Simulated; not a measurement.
# GaN: one atom moved over a plane

Aim: for GaN, map the energy of atom 1 (Ga) over a plane.

Method: DFT r2SCAN, scalar-relativistic, plane waves, PAW.

1 further run of the same task is left out (it didn't finish).

## Step 1: The system as given

It takes space group Fm-3m (No. 225, cubic). Conventional cell: a = 4.270 Å, b = 4.270 Å, c = 4.270 Å, α = 90.00°, β = 90.00°, γ = 90.00°. Around Ga (site symmetry m-3m) lie 6 N at 2.14 Å. N (site symmetry m-3m) is surrounded by 6 Ga at 2.14 Å.

As a file:

```cif
data_structure
_symmetry_space_group_name_H-M 'Fm-3m'
_symmetry_Int_Tables_number 225
_cell_length_a 4.2705
_cell_length_b 4.2705
_cell_length_c 4.2705
_cell_angle_alpha 90.000
_cell_angle_beta 90.000
_cell_angle_gamma 90.000
_cell_volume 77.88
loop_
_atom_site_label
_atom_site_type_symbol
_atom_site_symmetry_multiplicity
_atom_site_Wyckoff_symbol
_atom_site_fract_x
_atom_site_fract_y
_atom_site_fract_z
_atom_site_occupancy
Ga1 Ga 4 a 0.00000 0.00000 0.00000 1
N1 N 4 b 0.50000 0.00000 0.00000 1
```

It goes back to an entry of the Materials Project, which need not be the stable form.

The cell is taken as given, not relaxed at this level.

## Step 2: The reference: the undisturbed cell on the scan's mesh

File input.yaml:

```yaml
crystal:
  lattice:
    - [0.0, 2.135235, 2.135235]
    - [2.135235, 0.0, 2.135235]
    - [2.135235, 2.135235, 0.0]
  atoms:
    - { symbol: Ga, position: [0.0, 0.0, 0.0] }
    - { symbol: "N", position: [0.5, 0.5, 0.5] }
basis:
  ecutwfc: 500
kpoints:
  mp_grid: { grid: [12, 12, 12] }
hamiltonian:
  xc: r2scan
scf:
  occupations: { method: gaussian, width: 0.05 }
output:
  forces: true
  stress: true
  eigenvalues: true
  write_density: true
  write_potential: true
  elf: true
  volumetric_format: npy
```

Command:

```sh
$ dft run input.yaml --threads 1 --pin off --max-ram 2560MiB --backend cpu --events-out ev --progress --plain --runs-dir out
```

Log, shortened:

```text
Warning: RAYON_NUM_THREADS=1 ignored (pool sized by the plan → 1); use --threads N
[...]
Pseudopotentials: kind: paw
Pseudopotential: Ga, paw, valence charge 13, recommended cutoff 500 eV (meta_gga), Ga.paw
Pseudopotential: N, paw, valence charge 5, recommended cutoff 500 eV (meta_gga), N.paw
Functional definition: r2SCAN
[...]
Crystal: 2 atoms, lattice volume = 19.470 Å³
Basis set: ecut = 500 eV, 531 PW (Γ), exchange–correlation on 96×96×96 points (64 copies of the dense FFT grid, shifted against one another)
Bands: 13, of which v1, the nominal top of the filled ones, is band 9 counted from 1 (8 counted from 0)
Symmetry: 48 space group operations
Space group: Fm-3m (ITA 225), of the structure as read, at distance tolerance 2.7e-5 Å
k-points: 72 of 1728
[...]
SCF iter   1: F=—  HF=-4175.368220 eV  |F-HF|=—  |Δ(HF+E_count)|=         —  Δρ=1.66e-2  dr2=1.99e-2  dr2_τ=8.27e-2  ethr=1.77e-3  ⟨swp⟩=4.4  Hψ=4739  notcnv=0
[...]
SCF iter   8: F=-4175.417781 eV  HF=-4175.417781 eV  |F-HF|=2.78e-8  |Δ(HF+E_count)|=   1.54e-7  Δρ=1.40e-5  dr2=4.16e-8  dr2_τ=3.65e-10  ethr=5.56e-10  ⟨swp⟩=5.8  Hψ=5070  notcnv=0
[...]
SCF converged after 8 iterations
Free energy (F): -4175.417781 eV
[...]
E sigma→0 (E₀):  -4175.417781 eV
Fermi energy:    12.866384 eV
[...]
--- Forces (eV/Å), atoms counted from 1 ---
  atom   1  Ga    -0.00000000     0.00000000    -0.00000000
  atom   2  N      0.00000000    -0.00000000     0.00000000
[...]
--- Stress (GPa, compression-positive) ---
       -8.461071       0.000000       0.000000
        0.000000      -8.461071      -0.000000
       -0.000000      -0.000000      -8.461071
  P = ⅓ Tr σ = -8.4611 GPa (-84.611 kbar)
--- Band table (eV; the first three rows and the last of 72) ---
  k-point 0: bands = ["-5.3581", "-2.1190", "-2.1190", "-2.1190", "-2.0458", "-2.0458", "11.9202", "11.9202", "11.9202", "14.8069", "27.5732", "27.5732", "27.5732"]
[...]
```

It took 3.6 s on 1 thread of Intel Xeon at 2.70GHz, shared host; peak memory 0.39 GiB.

The maps below are laid out on this run's own conventional cell (a, b, c = 4.270, 4.270, 4.270 Å).

Density in a lattice plane of the grid's cell (edges 4.27 and 4.27 Å, at 0.000 of the third edge), which holds Ga and N.

Ten even steps from '0' (0.18 e/Å³) to '9' (53.22 e/Å³):
```
541000000000000000000014
110000000000000000000001
000000000000000000000000
000000000000000000000000
000000000000000000000000
000000000000000000000000
000000000000000000000000
000000000001110000000000
000000000014541000000000
000000000026962000000000
000000000014541000000000
000000000001110000000000
000000000000000000000000
000000000000000000000000
000000000000000000000000
000000000000000000000000
000000000000000000000000
110000000000000000000001
541000000000000000000014
962000000000000000000026
```
Columns run along the first of these edges and rows up along the second, over one cell in 24 and 20 even steps from the bottom left corner. Atoms in the plane (fractional): Ga at (0.00, 0.00), Ga at (0.50, 0.50), N at (0.00, 0.50), N at (0.50, 0.00).

ELF in the same plane.

Values, 12 rows by 12 columns:
```
0.02 0.07 0.17 0.37 0.77 0.75 0.54 0.75 0.77 0.37 0.17 0.07
0.16 0.17 0.15 0.24 0.57 0.77 0.81 0.77 0.57 0.24 0.15 0.17
0.41 0.37 0.24 0.13 0.24 0.37 0.41 0.37 0.24 0.13 0.24 0.37
0.81 0.77 0.57 0.24 0.15 0.17 0.16 0.17 0.15 0.24 0.57 0.77
0.54 0.75 0.77 0.37 0.17 0.07 0.02 0.07 0.17 0.37 0.77 0.75
0.01 0.54 0.81 0.41 0.16 0.02 0.36 0.02 0.16 0.41 0.81 0.54
0.54 0.75 0.77 0.37 0.17 0.07 0.02 0.07 0.17 0.37 0.77 0.75
0.81 0.77 0.57 0.24 0.15 0.17 0.16 0.17 0.15 0.24 0.57 0.77
0.41 0.37 0.24 0.13 0.24 0.37 0.41 0.37 0.24 0.13 0.24 0.37
0.16 0.17 0.15 0.24 0.57 0.77 0.81 0.77 0.57 0.24 0.15 0.17
0.02 0.07 0.17 0.37 0.77 0.75 0.54 0.75 0.77 0.37 0.17 0.07
0.36 0.02 0.16 0.41 0.81 0.54 0.01 0.54 0.81 0.41 0.16 0.02
```
Columns run along the first of these edges and rows up along the second, over one cell in 12 and 12 even steps from the bottom left corner. Atoms in the plane (fractional): Ga at (0.00, 0.00), Ga at (0.50, 0.50), N at (0.00, 0.50), N at (0.50, 0.00).

Both are smooth fields of the valence electrons: close to the nuclei they are not physical.

Outside the cores ELF peaks at 0.82 in the shell around N, 0.6 Å from N.

Reference values: F = -4175.4178 eV; pressure -8.46 GPa; largest force 0.000 eV/Å; gap on the mesh 0.91 eV.

## Step 3: A run with other settings

File input.yaml:

```yaml
crystal:
  lattice:
    - [0.0, 2.135235, 2.135235]
    - [2.135235, 0.0, 2.135235]
    - [2.135235, 2.135235, 0.0]
  atoms:
    - { symbol: Ga, position: [0.0, 0.0, 0.0] }
    - { symbol: "N", position: [0.5, 0.5, 0.5] }
basis:
  ecutwfc: 500
kpoints:
  mp_grid: { grid: [1, 1, 1] }
hamiltonian:
  xc: r2scan
scf:
  occupations: { method: gaussian, width: 0.05 }
  max_iter: 75
output:
  forces: true
  eigenvalues: true
  stress: true
```

Command:

```sh
$ dft run input.yaml --threads 1 --pin off --max-ram 2560MiB --backend cpu --events-out ev --progress --plain --runs-dir out
```

Log, shortened:

```text
Warning: RAYON_NUM_THREADS=1 ignored (pool sized by the plan → 1); use --threads N
[...]
Pseudopotentials: kind: paw
Pseudopotential: Ga, paw, valence charge 13, recommended cutoff 500 eV (meta_gga), Ga.paw
Pseudopotential: N, paw, valence charge 5, recommended cutoff 500 eV (meta_gga), N.paw
Functional definition: r2SCAN
[...]
Crystal: 2 atoms, lattice volume = 19.470 Å³
Basis set: ecut = 500 eV, 531 PW (Γ), exchange–correlation on 96×96×96 points (64 copies of the dense FFT grid, shifted against one another)
Bands: 13, of which v1, the nominal top of the filled ones, is band 9 counted from 1 (8 counted from 0)
Symmetry: 48 space group operations
Space group: Fm-3m (ITA 225), of the structure as read, at distance tolerance 2.7e-5 Å
k-points: 1
[...]
SCF iter   1: F=—  HF=-4162.989458 eV  |F-HF|=—  |Δ(HF+E_count)|=         —  Δρ=1.67e-1  dr2=6.18e0  dr2_τ=1.61e0  ethr=1.77e-3  ⟨swp⟩=5.0  Hψ=68  notcnv=0
[...]
SCF iter   9: F=-4161.455365 eV  HF=-4161.455365 eV  |F-HF|=1.13e-8  |Δ(HF+E_count)|=   3.44e-7  Δρ=6.50e-6  dr2=6.01e-9  dr2_τ=7.05e-11  ethr=5.56e-10  ⟨swp⟩=6.0  Hψ=69  notcnv=0
[...]
SCF converged after 9 iterations
Free energy (F): -4161.455365 eV
[...]
E sigma→0 (E₀):  -4161.455365 eV
Fermi energy:    15.377961 eV
[...]
--- Forces (eV/Å), atoms counted from 1 ---
  atom   1  Ga    -0.00000000    -0.00000000    -0.00000000
  atom   2  N     -0.00000000    -0.00000000    -0.00000000
[...]
--- Stress (GPa, compression-positive) ---
       16.137497       0.000000       0.000000
        0.000000      16.137497      -0.000000
        0.000000       0.000000      16.137497
  P = ⅓ Tr σ = 16.1375 GPa (161.375 kbar)
--- Band table (eV) ---
  k-point 0: bands = ["-3.7745", "-3.7652", "-3.7652", "-3.7652", "-3.6745", "-3.6745", "14.3107", "14.3107", "14.3107", "16.4440", "27.8703", "27.8703", "27.8703"]
```

Run time: 1.1 s. Hardware: 1 thread of Intel Xeon at 2.70GHz, shared host; peak memory 0.33 GiB.

## Step 4: A look at that input

The program finished normally. It gives a pressure of 16 GPa, far from the sound run.

In the input, kpoints.mp_grid.grid is [1, 1, 1]. Band dispersion is ignored when only one k-point is used.

To undo it: set kpoints.mp_grid.grid to [12, 12, 12].

```tsv
run	ending	energy change	pressure (GPa)	gap (eV)	force (eV/Å)	cycles	time
step 2	converged	0	-8.5	0.91	0.00	8	3.6 s
altered	converged	+6.98 eV/atom	16.1	2.13	0.00	9	1.1 s
```

Changing the k-point mesh moves the energy by +6.98 eV/atom, and the pressure goes from -8.5 to 16.1 GPa and the gap on the mesh goes from 0.91 to 2.13 eV. Sampling errors of the energy have no fixed sign. A gap read on a mesh depends on which points the mesh holds, and a coarse mesh shifts the density too.

## Step 5: Setting up one atom moved over a plane

Atom 1 (Ga) is moved by p along (0.000, 1.000, 0.000) and q along (0.000, 0.000, 1.000) (Å), all else fixed; its images in the other cells move with it. Points alike by symmetry are run once.

## Step 6: p = -0.450, q = -0.450

Edit input.yaml of step 2 so:

```diff
@@ -6,3 +6,3 @@
   atoms:
-    - { symbol: Ga, position: [0.0, 0.0, 0.0] }
+    - { symbol: Ga, position: [-0.2107496365, 0.0, 0.0] }
     - { symbol: "N", position: [0.5, 0.5, 0.5] }
@@ -20,5 +20 @@
   eigenvalues: true
-  write_density: true
-  write_potential: true
-  elf: true
-  volumetric_format: npy
```

Command:

```sh
$ dft run input.yaml --threads 1 --pin off --max-ram 2560MiB --backend cpu --events-out ev --progress --plain --runs-dir out
```

Log, shortened:

```text
Warning: RAYON_NUM_THREADS=1 ignored (pool sized by the plan → 1); use --threads N
[...]
Pseudopotentials: kind: paw
Pseudopotential: Ga, paw, valence charge 13, recommended cutoff 500 eV (meta_gga), Ga.paw
Pseudopotential: N, paw, valence charge 5, recommended cutoff 500 eV (meta_gga), N.paw
Functional definition: r2SCAN
[...]
Crystal: 2 atoms, lattice volume = 19.470 Å³
Basis set: ecut = 500 eV, 531 PW (Γ), exchange–correlation on 96×96×96 points (64 copies of the dense FFT grid, shifted against one another)
Bands: 13, of which v1, the nominal top of the filled ones, is band 9 counted from 1 (8 counted from 0)
Symmetry: 4 space group operations
Space group: Imm2 (ITA 44), of the structure as read, at distance tolerance 2.7e-5 Å
k-points: 280 of 1728 (time reversal used)
[...]
SCF iter   1: F=—  HF=-4174.614023 eV  |F-HF|=—  |Δ(HF+E_count)|=         —  Δρ=1.57e-2  dr2=2.69e-2  dr2_τ=1.43e-1  ethr=1.77e-3  ⟨swp⟩=4.9  Hψ=19146  notcnv=0
[...]
SCF iter   7: F=-4174.658690 eV  HF=-4174.658690 eV  |F-HF|=1.42e-8  |Δ(HF+E_count)|=   1.28e-7  Δρ=1.38e-5  dr2=2.82e-8  dr2_τ=3.35e-10  ethr=5.56e-10  ⟨swp⟩=3.0  Hψ=13750  notcnv=0
[...]
SCF converged after 7 iterations
Free energy (F): -4174.658690 eV
[...]
E sigma→0 (E₀):  -4174.658690 eV
Fermi energy:    13.179341 eV
[...]
--- Forces (eV/Å), atoms counted from 1 ---
  atom   1  Ga     0.00000000     2.31250449     2.31250449
  atom   2  N      0.00000000    -2.31253697    -2.31253697
[...]
--- Stress (GPa, compression-positive) ---
      -11.588513       0.000000      -0.000000
        0.000000      57.909788     -15.924191
       -0.000000     -15.924191      57.909788
  P = ⅓ Tr σ = 34.7437 GPa (347.437 kbar)
--- Band table (eV; the first three rows and the last of 280) ---
  k-point 0: bands = ["-6.0232", "-2.3953", "-2.2527", "-2.1782", "-2.0516", "-2.0169", "11.0798", "12.2625", "12.6916", "14.6248", "24.9656", "25.6670", "27.5781"]
[...]
```

It took 13 s on 1 thread of Intel Xeon at 2.70GHz, shared host; peak memory 0.48 GiB.

## Step 7: Changed: occupations.method cold, occupations.width 0.005, accuracy medium, ecutwfc left out

Edit input.yaml of step 6 so:

```diff
@@ -8,4 +8,2 @@
     - { symbol: "N", position: [0.5, 0.5, 0.5] }
-basis:
-  ecutwfc: 500
 kpoints:
@@ -15,6 +13,7 @@
 scf:
-  occupations: { method: gaussian, width: 0.05 }
+  occupations: { method: cold, width: 0.005 }
 output:
   forces: true
+  eigenvalues: true
   stress: true
-  eigenvalues: true
+accuracy: medium
```

Command:

```sh
$ dft run input.yaml --threads 1 --pin off --max-ram 2560MiB --backend cpu --events-out ev --progress --plain --runs-dir out
```

Log, shortened:

```text
Warning: RAYON_NUM_THREADS=1 ignored (pool sized by the plan → 1); use --threads N
[...]
Pseudopotentials: kind: paw
Pseudopotential: Ga, paw, valence charge 13, recommended cutoff 500 eV (meta_gga), Ga.paw
Pseudopotential: N, paw, valence charge 5, recommended cutoff 500 eV (meta_gga), N.paw
Functional definition: r2SCAN
[...]
Crystal: 2 atoms, lattice volume = 19.470 Å³
Basis set: ecut = 500 eV, 531 PW (Γ), exchange–correlation on 96×96×96 points (64 copies of the dense FFT grid, shifted against one another)
Bands: 13, of which v1, the nominal top of the filled ones, is band 9 counted from 1 (8 counted from 0)
Symmetry: 4 space group operations
Space group: Imm2 (ITA 44), of the structure as read, at distance tolerance 2.7e-5 Å
k-points: 280 of 1728 (time reversal used)
[...]
Free energy (F): -4174.658690 eV
[...]
E sigma→0 (E₀):  -4174.658690 eV
Fermi energy:    13.183762 eV
Step filling:    the computed levels leave a gap of 0.9772 eV = 195.4 smearing widths at the electron count; against every level under it full and every level over it empty, smearing changes F+E_penalty+E_count by +0.00e0 meV and its σ→0 estimate by +0.00e0 meV
[...]
--- Forces (eV/Å), atoms counted from 1 ---
  atom   1  Ga     0.00000000     2.31250626     2.31250626
  atom   2  N      0.00000000    -2.31253917    -2.31253917
[...]
--- Stress (GPa, compression-positive) ---
      -11.588508       0.000000      -0.000000
        0.000000      57.909825     -15.924216
       -0.000000     -15.924216      57.909825
  P = ⅓ Tr σ = 34.7437 GPa (347.437 kbar)
--- Band table (eV; the first three rows and the last of 280) ---
  k-point 0: bands = ["-6.0231", "-2.3953", "-2.2527", "-2.1782", "-2.0516", "-2.0169", "11.0798", "12.2625", "12.6916", "14.6248", "24.9656", "25.6670", "27.5781"]
[...]
```

It took 14 s on 1 thread of Intel Xeon at 2.70GHz, shared host; peak memory 0.48 GiB.

```tsv
run	ending	energy change	pressure (GPa)	gap (eV)	force (eV/Å)	cycles	time
step 6	converged	0	34.7	0.98	3.27	7	13 s
variant	converged	0.0 meV/atom (σ→0)	34.7	0.98	3.27	7	14 s
```

The changed input (smearing) leaves the energy the same to the digits printed.

## Step 8: At p = -0.450, q = 0.000

Edit input.yaml of step 6 so:

```diff
@@ -6,3 +6,3 @@
   atoms:
-    - { symbol: Ga, position: [-0.2107496365, 0.0, 0.0] }
+    - { symbol: Ga, position: [-0.1053748182, 0.1053748182, -0.1053748182] }
     - { symbol: "N", position: [0.5, 0.5, 0.5] }
```

Command:

```sh
$ dft run input.yaml --threads 1 --pin off --max-ram 2560MiB --backend cpu --events-out ev --progress --plain --runs-dir out
```

Log, shortened:

```text
[...]
SCF converged after 8 iterations
Free energy (F): -4174.699446 eV
[...]
E sigma→0 (E₀):  -4174.699446 eV
Fermi energy:    12.854288 eV
[...]
--- Forces (eV/Å), atoms counted from 1 ---
  atom   1  Ga     0.00000000     5.82073017     0.00000000
  atom   2  N     -0.00000000    -5.82075326     0.00000000
[...]
--- Stress (GPa, compression-positive) ---
      -12.528113       0.000000       0.000000
        0.000000      87.489390       0.000000
        0.000000       0.000000     -12.528113
  P = ⅓ Tr σ = 20.8111 GPa (208.111 kbar)
--- Band table (eV; the first three rows and the last of 163) ---
  k-point 0: bands = ["-5.7889", "-2.2509", "-2.2294", "-2.2294", "-2.1265", "-2.0463", "11.6483", "12.1964", "12.1964", "14.6562", "25.4901", "25.4901", "27.5716"]
[...]
```

It took 7.8 s on 1 thread of Intel Xeon at 2.70GHz, shared host; peak memory 0.44 GiB.

## Step 9: At p = -0.450, q = -0.225

Edit input.yaml of step 8 so:

```diff
@@ -6,3 +6,3 @@
   atoms:
-    - { symbol: Ga, position: [-0.1053748182, 0.1053748182, -0.1053748182] }
+    - { symbol: Ga, position: [-0.1580622273, 0.0526874091, -0.0526874091] }
     - { symbol: "N", position: [0.5, 0.5, 0.5] }
```

Command:

```sh
$ dft run input.yaml --threads 1 --pin off --max-ram 2560MiB --backend cpu --events-out ev --progress --plain --runs-dir out
```

Log, shortened:

```text
Warning: RAYON_NUM_THREADS=1 ignored (pool sized by the plan → 1); use --threads N
[...]
Pseudopotentials: kind: paw
Pseudopotential: Ga, paw, valence charge 13, recommended cutoff 500 eV (meta_gga), Ga.paw
Pseudopotential: N, paw, valence charge 5, recommended cutoff 500 eV (meta_gga), N.paw
Functional definition: r2SCAN
[...]
Crystal: 2 atoms, lattice volume = 19.470 Å³
Basis set: ecut = 500 eV, 531 PW (Γ), exchange–correlation on 96×96×96 points (64 copies of the dense FFT grid, shifted against one another)
Bands: 13, of which v1, the nominal top of the filled ones, is band 9 counted from 1 (8 counted from 0)
Symmetry: 2 space group operations
Space group: Cm (ITA 8), of the structure as read, at distance tolerance 2.7e-5 Å
k-points: 476 of 1728 (time reversal used)
[...]
the search or the solves at the SCF's close seem to have found levels that the self-consistency loop had missed (the run counts 1). By its estimate they hold under 1e-12 electrons; where the run keeps them, the occupations were computed again with them
[...]
SCF converged after 7 iterations
Free energy (F): -4174.777692 eV
[...]
E sigma→0 (E₀):  -4174.777692 eV
Fermi energy:    12.917785 eV
[...]
--- Forces (eV/Å), atoms counted from 1 ---
  atom   1  Ga     0.00000000     4.96266661    -0.43650084
  atom   2  N      0.00000000    -4.96278475     0.43647801
[...]
--- Stress (GPa, compression-positive) ---
      -12.547332       0.000000       0.000000
        0.000000      78.392525      -5.712929
        0.000000      -5.712922       3.656631
  P = ⅓ Tr σ = 23.1673 GPa (231.673 kbar)
--- Band table (eV; the first three rows and the last of 476) ---
  k-point 0: bands = ["-5.8200", "-2.2793", "-2.2263", "-2.1811", "-2.0798", "-2.0450", "11.4558", "12.2210", "12.3945", "14.6339", "25.3365", "25.6073", "27.5720"]
[...]
```

Run time: 25 s. Hardware: 1 thread of Intel Xeon at 2.70GHz, shared host; peak memory 0.56 GiB.

## Step 10: A further run, with the input changed

Edit input.yaml of step 9 so:

```diff
@@ -10,2 +10,3 @@
   ecutwfc: 500
+  ecutrho_ratio: 2
 kpoints:
@@ -16,5 +17,6 @@
   occupations: { method: gaussian, width: 0.05 }
+  max_iter: 50
 output:
   forces: true
+  eigenvalues: true
   stress: true
-  eigenvalues: true
```

Command:

```sh
$ dft run input.yaml --threads 1 --pin off --max-ram 2560MiB --backend cpu --events-out ev --progress --plain --runs-dir out
```

Log, shortened:

```text
Warning: basis.ecutrho_ratio = 2 (ecutrho = 1000 eV) is below the records' recommended 2000 eV
settings of this run that can trade accuracy for cost: basis.ecutrho_ratio < 4. Do not mix this run's numbers with those of runs without the same settings; the input reference describes each key
Warning: RAYON_NUM_THREADS=1 ignored (pool sized by the plan → 1); use --threads N
[...]
Pseudopotentials: kind: paw
Pseudopotential: Ga, paw, valence charge 13, recommended cutoff 500 eV (meta_gga), Ga.paw
Pseudopotential: N, paw, valence charge 5, recommended cutoff 500 eV (meta_gga), N.paw
Functional definition: r2SCAN
[...]
Crystal: 2 atoms, lattice volume = 19.470 Å³
Basis set: ecut = 500 eV, 531 PW (Γ), exchange–correlation on 72×72×72 points (64 copies of the dense FFT grid, shifted against one another)
Bands: 13, of which v1, the nominal top of the filled ones, is band 9 counted from 1 (8 counted from 0)
Symmetry: 2 space group operations
[...]
SCF converged after 8 iterations
Free energy (F): -4174.781586 eV
[...]
E sigma→0 (E₀):  -4174.781586 eV
Fermi energy:    12.918127 eV
[...]
--- Forces (eV/Å), atoms counted from 1 ---
  atom   1  Ga     0.00000000     4.96244089    -0.43610042
  atom   2  N      0.00000000    -4.96247535     0.43608598
[...]
--- Stress (GPa, compression-positive) ---
      -12.321060       0.000000       0.000000
        0.000000      78.619229      -5.708450
        0.000000      -5.708443       3.880544
  P = ⅓ Tr σ = 23.3929 GPa (233.929 kbar)
--- Band table (eV; the first three rows and the last of 476) ---
  k-point 0: bands = ["-5.8193", "-2.2800", "-2.2270", "-2.1818", "-2.0806", "-2.0458", "11.4560", "12.2210", "12.3946", "14.6357", "25.3367", "25.6076", "27.5724"]
[...]
settings of this run that can trade accuracy for cost: basis.ecutrho_ratio < 4. Do not mix this run's numbers with those of runs without the same settings; the input reference describes each key
```

Wall time 26 s (1 thread of Intel Xeon at 2.70GHz, shared host); peak memory 0.51 GiB.

## Step 11: Checking the result

The program finished normally, with warnings (cutoff below recommended). Its log warns: «basis.ecutrho_ratio = 2 (ecutrho = 1000 eV) is below the records' recommended 2000 eV»

The suspect setting: basis.ecutrho_ratio is 2. The density cutoff must be at least four times the energy cutoff of the waves.

The way back: delete basis.ecutrho_ratio (the default then holds).

```tsv
run	ending	energy change	pressure (GPa)	gap (eV)	force (eV/Å)	cycles	time
step 9	converged	0	23.2	1.05	4.98	7	25 s
altered	converged	-1.9 meV/atom	23.4	1.05	4.98	8	26 s
```

Changing the numerical grids moves the energy by -1.9 meV/atom. The log warns that the cutoff is under what these potentials recommend, so the shift holds truncation error.

[end of part 1 of 2]
